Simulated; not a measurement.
# LaCu2: response to strain

Aim: deform LaCu2 (equal xx and yy strain of +2 %) and compute stress, forces and field gradients with LAPW, PAW and all-electron datasets made for the crystal.

Program: an electronic-structure code. Level of theory: DFT LDA, scalar-relativistic. These are calculated values, not measurements.

### 1 The starting structure

It takes space group P6/mmm (No. 191, hexagonal). The conventional cell has a = 4.346 Å, b = 4.346 Å, c = 3.807 Å, α = 90.00°, β = 90.00°, γ = 120.00°. La (site symmetry 6/mmm) is surrounded by 12 Cu at 3.15 Å. Cu (site symmetry -6m2) is surrounded by 3 Cu at 2.51 Å.

Coordinates:

```xyz
3
Lattice="4.3460 0.0000 0.0000 -2.1730 3.7637 0.0000 0.0000 0.0000 3.8070" Properties=species:S:1:pos:R:3 pbc="T T T"
La    0.0000    0.0000    0.0000
Cu    0.0000    2.5092    1.9035
Cu    2.1730    1.2546    1.9035
```

Atoms are numbered in the order of the input: La1, Cu2, Cu3.

### 2 After the deformation

Space group P6/mmm before, P6/mmm after.

### 3 All-electron LAPW

File input.yaml:

```yaml
crystal:
  lattice:
    - [4.4329215878, 0.0, 0.0]
    - [-2.216460794, 3.8390227081, 0.0]
    - [0.0, 0.0, 3.807]
  atoms:
    - { symbol: La, position: [0.0, 0.0, 0.0] }
    - { symbol: Cu, position: [0.3333333333, 0.6666666667, 0.5] }
    - { symbol: Cu, position: [0.6666666667, 0.3333333333, 0.5] }
kpoints:
  mp_grid: { grid: [11, 11, 11] }
  band_path:
    path:
      - [0.0, 0.0, 0.0]
      - [0.5, 0.0, 0.0]
      - [0.3333333333, 0.3333333333, 0.0]
      - [0.0, 0.0, 0.0]
      - [0.0, 0.0, 0.5]
      - [0.5, 0.0, 0.5]
      - [0.3333333333, 0.3333333333, 0.5]
      - [0.0, 0.0, 0.5]
      - [0.5, 0.0, 0.5]
    npoints: 5
scf:
  occupations: { method: fermi_dirac, width: 0.05 }
hamiltonian:
  xc: lda
  pseudopotentials: { kind: all_electron, lapw: { basis_error: 0.001 } }
output:
  forces: true
  stress: true
  eigenvalues: true
```

Started as:

```sh
$ dft run input.yaml --threads 1 --pin off --max-ram 4096MiB --backend cpu --events-out ev --progress --plain --runs-dir out
```

What it wrote, cut to the lines that bear on the results:

```text
LAPW: plane waves up to 8.783 Å⁻¹, error target 1.0e-3 eV per atom; small_component_spin mean_spin; Cu in spheres of 1.280 Å, 19 of its electrons in bands, Dirac shells []; La in spheres of 1.280 Å, 29 of its electrons in bands, Dirac shells []
[...]
Pseudopotentials: kind: all_electron
Pseudopotential: La, LAPW, valence charge 29, Koelling and Harmon's equation, gaussian nucleus
Pseudopotential: Cu, LAPW, valence charge 19, Koelling and Harmon's equation, gaussian nucleus
Functional definition: SPW92
[...]
Crystal: 3 atoms, lattice volume = 64.788 Å³
Basis set: ecut = 293.9235608314033 eV, 731 PW (Γ), exchange–correlation at level 2
Bands: 41, of which v1, the nominal top of the filled ones, is band 34 counted from 1 (33 counted from 0)
Symmetry: 24 space group operations
Space group: P6/mmm (ITA 191), of the structure as read, at distance tolerance 4.0e-5 Å
k-points: 96 of 1331
[...]
SCF iter   1: F=—  HF=-320868.048256 eV  |F-HF|=—  |Δ(HF+E_count)|=         —  Δρ=7.81e-2  dr2=8.20e0  ethr=1.22e-2  ⟨swp⟩=2.0  Hψ=25635  notcnv=0
[...]
SCF iter  12: F=-320864.531675 eV  HF=-320864.531675 eV  |F-HF|=5.25e-8  |Δ(HF+E_count)|=   2.41e-7  Δρ=4.66e-6  dr2=2.91e-8  ethr=9.79e-10  ⟨swp⟩=2.2  Hψ=11722  notcnv=0
[...]
NSCF: frozen V_eff on 41 k-points
SCF converged after 12 iterations
Free energy (F): -320864.531675 eV
[...]
E sigma→0 (E₀):  -320864.524615 eV
Entropy (-TS):   -0.014119 eV (-4.706 meV/atom)
Fermi energy:    13.592254 eV
[...]
--- Forces (eV/Å), atoms counted from 1 ---
  atom   1  La     0.00000000     0.00000000     0.00000000
  atom   2  Cu     0.00000000     0.00000000    -0.00000000
  atom   3  Cu    -0.00000000    -0.00000000     0.00000000
[...]
--- Stress (GPa, compression-positive) ---
       -9.725432      -0.000000      -0.000000
       -0.000000      -9.725432      -0.000000
       -0.000000      -0.000000      -5.872229
  P = ⅓ Tr σ = -8.4410 GPa (-84.410 kbar)
--- Band table (eV; the first three rows and the last of 96) ---
[...]
```

Wall time 65 s (1 thread of Intel Xeon Platinum 8488C (Sapphire Rapids), shared host); peak memory 0.71 GiB.

Result: pressure -8.44 GPa; no gap.

### 4 PAW on the default files

File input.yaml:

```yaml
crystal:
  lattice:
    - [4.4329215878, 0.0, 0.0]
    - [-2.216460794, 3.8390227081, 0.0]
    - [0.0, 0.0, 3.807]
  atoms:
    - { symbol: La, position: [0.0, 0.0, 0.0] }
    - { symbol: Cu, position: [0.3333333333, 0.6666666667, 0.5] }
    - { symbol: Cu, position: [0.6666666667, 0.3333333333, 0.5] }
kpoints:
  mp_grid: { grid: [11, 11, 11] }
scf:
  occupations: { method: fermi_dirac, width: 0.05 }
hamiltonian:
  xc: lda
  pseudopotentials: { kind: paw }
output:
  forces: true
  stress: true
  eigenvalues: true
  efg: { contact_densities: true }
  write_density: true
  write_potential: true
  elf: true
  volumetric_format: npy
```

Started as:

```sh
$ dft run input.yaml --threads 1 --pin off --max-ram 4096MiB --backend cpu --events-out ev --progress --plain --runs-dir out
```

What it wrote, cut to the lines that bear on the results:

```text
La: output.efg is read without spin–orbit coupling, which moves field gradients at and beside such atoms by some per cent and up to a factor of two; PAW files take it under magnetization.noncollinear and magnetization.spin_orbit
[...]
Pseudopotentials: kind: paw
Pseudopotential: La, paw, valence charge 11, recommended cutoff 420 eV (normal)
Pseudopotential: Cu, paw, valence charge 19, recommended cutoff 420 eV (normal)
[... 1 set-up line as earlier in the session ...]
[...]
Crystal: 3 atoms, lattice volume = 64.788 Å³
Basis set: ecut = 420 eV, 1291 PW (Γ)
Bands: 30, of which v1, the nominal top of the filled ones, is band 25 counted from 1 (24 counted from 0)
[... 2 set-up lines as earlier in the session ...]
k-points: 96 of 1331
[...]
  atom   1  La    -0.00000000     0.00000000     0.00000000
  atom   2  Cu    -0.00000000    -0.00000000     0.00000000
  atom   3  Cu     0.00000000     0.00000000    -0.00000000
[...]
--- Stress (GPa, compression-positive) ---
       -9.732828      -0.000000      -0.000000
       -0.000000      -9.732828      -0.000000
       -0.000000      -0.000000      -5.887242
  P = ⅓ Tr σ = -8.4510 GPa (-84.510 kbar)
--- PAW observables at the nuclei: V_zz in 10²¹ V/m², potentials from the cell's mean, atoms counted from 1 ---
  atom   1  La V_zz =    +1.902200   η = 0.0000   by run symmetry: allowed
            electrostatic potential = -9876.233751 V   contact ρ = 2238465.212765 e/Å³
  atom   2  Cu V_zz =    +4.627395   η = 0.0000   by run symmetry: allowed
            electrostatic potential = -3758.553688 V   contact ρ = 146794.215252 e/Å³
  atom   3  Cu V_zz =    +4.627395   η = 0.0000   by run symmetry: allowed
            electrostatic potential = -3758.553688 V   contact ρ = 146794.215252 e/Å³
--- Band table (eV; the first three rows and the last of 96) ---
[...]
```

It took 12 s on 1 thread of Intel Xeon Platinum 8488C (Sapphire Rapids), shared host; peak memory 0.57 GiB.

This run gives: pressure -8.45 GPa; no gap; Vzz La1 1.90 (η = 0.00), Cu2 4.63 (η = 0.00) (10²¹ V/m²).

Density in a lattice plane of the grid's cell (edges 4.43 and 4.43 Å, at 0.500 of the third edge), which holds Cu.

Values in e/Å³, 12 rows by 12 columns:
```
 0.07  0.09  0.12  0.18  0.27  0.44  0.43  0.29  0.16  0.12  0.09  0.07
 0.09  0.12  0.19  0.45  1.71  3.10  1.61  0.43  0.18  0.12  0.09  0.09
 0.14  0.18  0.45  3.74 21.16 19.17  3.42  0.45  0.18  0.14  0.12  0.12
 0.16  0.27  1.71 21.16 59.79 21.14  1.93  0.30  0.18  0.18  0.18  0.16
 0.25  0.44  3.10 19.17 21.14  4.18  0.53  0.26  0.30  0.45  0.43  0.29
 0.28  0.43  1.61  3.42  1.93  0.53  0.30  0.53  1.93  3.42  1.61  0.43
 0.25  0.29  0.43  0.45  0.30  0.26  0.53  4.18 21.14 19.17  3.10  0.44
 0.16  0.16  0.18  0.18  0.18  0.30  1.93 21.14 59.79 21.16  1.71  0.27
 0.14  0.12  0.12  0.14  0.18  0.45  3.42 19.17 21.16  3.74  0.45  0.18
 0.09  0.09  0.09  0.12  0.18  0.43  1.61  3.10  1.71  0.45  0.19  0.12
 0.07  0.07  0.09  0.12  0.16  0.29  0.43  0.44  0.27  0.18  0.12  0.09
 0.07  0.07  0.09  0.14  0.16  0.25  0.28  0.25  0.16  0.14  0.09  0.07
```
Columns run along the first of these edges and rows up along the second, over one cell in 12 and 12 even steps from the bottom left corner. Atoms in the plane (fractional): Cu at (0.33, 0.67), Cu at (0.67, 0.33).

ELF in the same plane.

Ten even steps from ' ' (0.04) to '@' (0.90):
```
      ..::------::::::::::::::::------::..      
    ..::----::::..............::------::..      
....::----::::................::------::........
::------::....::::----::::....::------::::::::::
------::....::==****++--::....::----------::----
----::....::==##@@@@**--::....::----------------
--::......--**@@@@%%++::....::------::::::::----
--::....::==**%%##++--....::::::::::......::::::
::::....::--====--::....::::::................::
::::......::::::......::::::......::::::......::
::::................::::::....::--====--::....::
--::::::......::::::::::....--++##%%**==::....::
------::::::::------::....::++%%@@@@**--......::
------------------::....::--**@@@@##==::....::--
------::----------::....::--++****==::....::----
::::::::::::------::....::::----::::....::------
..........::------::................::::----::..
        ..::------::..............::::----::..  
        ..::------::::::::::::::::------::..    
        ..::--------::::::::::--------::..      
```
Columns run along the first of these edges and rows up along the second, over one cell in 24 and 20 even steps from the bottom left corner. Atoms in the plane (fractional): Cu at (0.33, 0.67), Cu at (0.67, 0.33).

Both are smooth fields of the valence electrons: close to the nuclei they are not physical.

### 5 Datasets made for this crystal

input.yaml, as its differences from that of step 4:

```diff
@@ -15,3 +15,3 @@
   xc: lda
-  pseudopotentials: { kind: paw }
+  pseudopotentials: { kind: all_electron, datasets: crystal }
 output:
@@ -21,5 +21 @@
   efg: { contact_densities: true }
-  write_density: true
-  write_potential: true
-  elf: true
-  volumetric_format: npy
```

Started as:

```sh
$ dft run input.yaml --threads 1 --pin off --max-ram 4096MiB --backend cpu --events-out ev --progress --plain --runs-dir out
```

What it wrote, cut to the lines that bear on the results:

```text
[...]
band count auto-derived: 30 (N_el = 33.0; filled up to band 17; 21 by the electrons, moments and atoms)
La: output.efg is read without spin–orbit coupling, which moves field gradients at and beside such atoms by some per cent and up to a factor of two; PAW files take it under magnetization.noncollinear and magnetization.spin_orbit
[...]
[... 1 set-up line as earlier in the session ...]
Pseudopotential: La, paw, valence charge 11, recommended cutoff 280 eV (normal), Koelling and Harmon's equation, gaussian nucleus
Pseudopotential: Cu, paw, valence charge 11, recommended cutoff 280 eV (normal), Koelling and Harmon's equation, gaussian nucleus
[... 1 set-up line as earlier in the session ...]
[...]
Crystal: 3 atoms, lattice volume = 64.788 Å³
Basis set: ecut = 280 eV, 659 PW (Γ)
Bands: 30, of which v1, the nominal top of the filled ones, is band 17 counted from 1 (16 counted from 0)
[...]
  atom   2  Cu    -0.00000000     0.00000000     0.00000000
  atom   3  Cu     0.00000000    -0.00000000    -0.00000000
[...]
--- Stress (GPa, compression-positive) ---
       -9.723345      -0.000000      -0.000000
       -0.000000      -9.723345      -0.000000
       -0.000000      -0.000000      -5.874899
  P = ⅓ Tr σ = -8.4405 GPa (-84.405 kbar)
--- PAW observables at the nuclei: V_zz in 10²¹ V/m², potentials from the cell's mean, atoms counted from 1 ---
  atom   1  La V_zz =    +1.918063   η = 0.0000   by run symmetry: allowed
            electrostatic potential = -9871.420414 V   contact ρ = 2237978.143010 e/Å³
  atom   2  Cu V_zz =    +4.669517   η = 0.0000   by run symmetry: allowed
            electrostatic potential = -3755.529102 V   contact ρ = 146863.477037 e/Å³
  atom   3  Cu V_zz =    +4.669517   η = 0.0000   by run symmetry: allowed
            electrostatic potential = -3755.529102 V   contact ρ = 146863.477037 e/Å³
--- Band table (eV; the first three rows and the last of 96) ---
[... band rows left out ...]
[...]
```

Run time: 28 s. Hardware: 1 thread of Intel Xeon Platinum 8488C (Sapphire Rapids), shared host; peak memory 0.84 GiB.

Read from it: pressure -8.44 GPa; no gap; Vzz La1 1.92 (η = 0.00), Cu2 4.67 (η = 0.00) (10²¹ V/m²).

### 6 Side by side

Stress (GPa, compression positive):

| method | xx | yy | zz | yz | xz | xy |
| --- | --- | --- | --- | --- | --- | --- |
| LAPW | -9.73 | -9.73 | -5.87 | 0.00 | 0.00 | 0.00 |
| PAW | -9.73 | -9.73 | -5.89 | 0.00 | 0.00 | 0.00 |
| crystal datasets | -9.72 | -9.72 | -5.87 | 0.00 | 0.00 | 0.00 |

| method | pressure (GPa) | Vzz La1 (10²¹ V/m²) | Vzz Cu2 (10²¹ V/m²) | SCF cycles, all passes |
| --- | --- | --- | --- | --- |
| LAPW | -8.44 | – | – | 12 |
| PAW | -8.45 | 1.90 | 4.63 | 8 |
| crystal datasets | -8.44 | 1.92 | 4.67 | 12 |

### 7 Summary of results

| quantity | value |
| --- | --- |
| pressure | LAPW -8.44, PAW -8.45, crystal datasets -8.44 GPa |
| largest shear or deviatoric stress (LAPW) | 2.57 GPa |

**Reading.** The largest part of the stress beyond the pressure is 2.57 GPa in size, in the zz component; the atoms are carried along and not relaxed. No run of the undeformed cell stands beside it, so the pressure holds what the given cell had before the change. PAW: stress within 0.02 GPa of LAPW. Crystal datasets: stress within 0.01 GPa of LAPW. Spin-orbit coupling is left out, though the cell holds La; in elements this heavy it can shift bands and gaps by tenths of an eV.
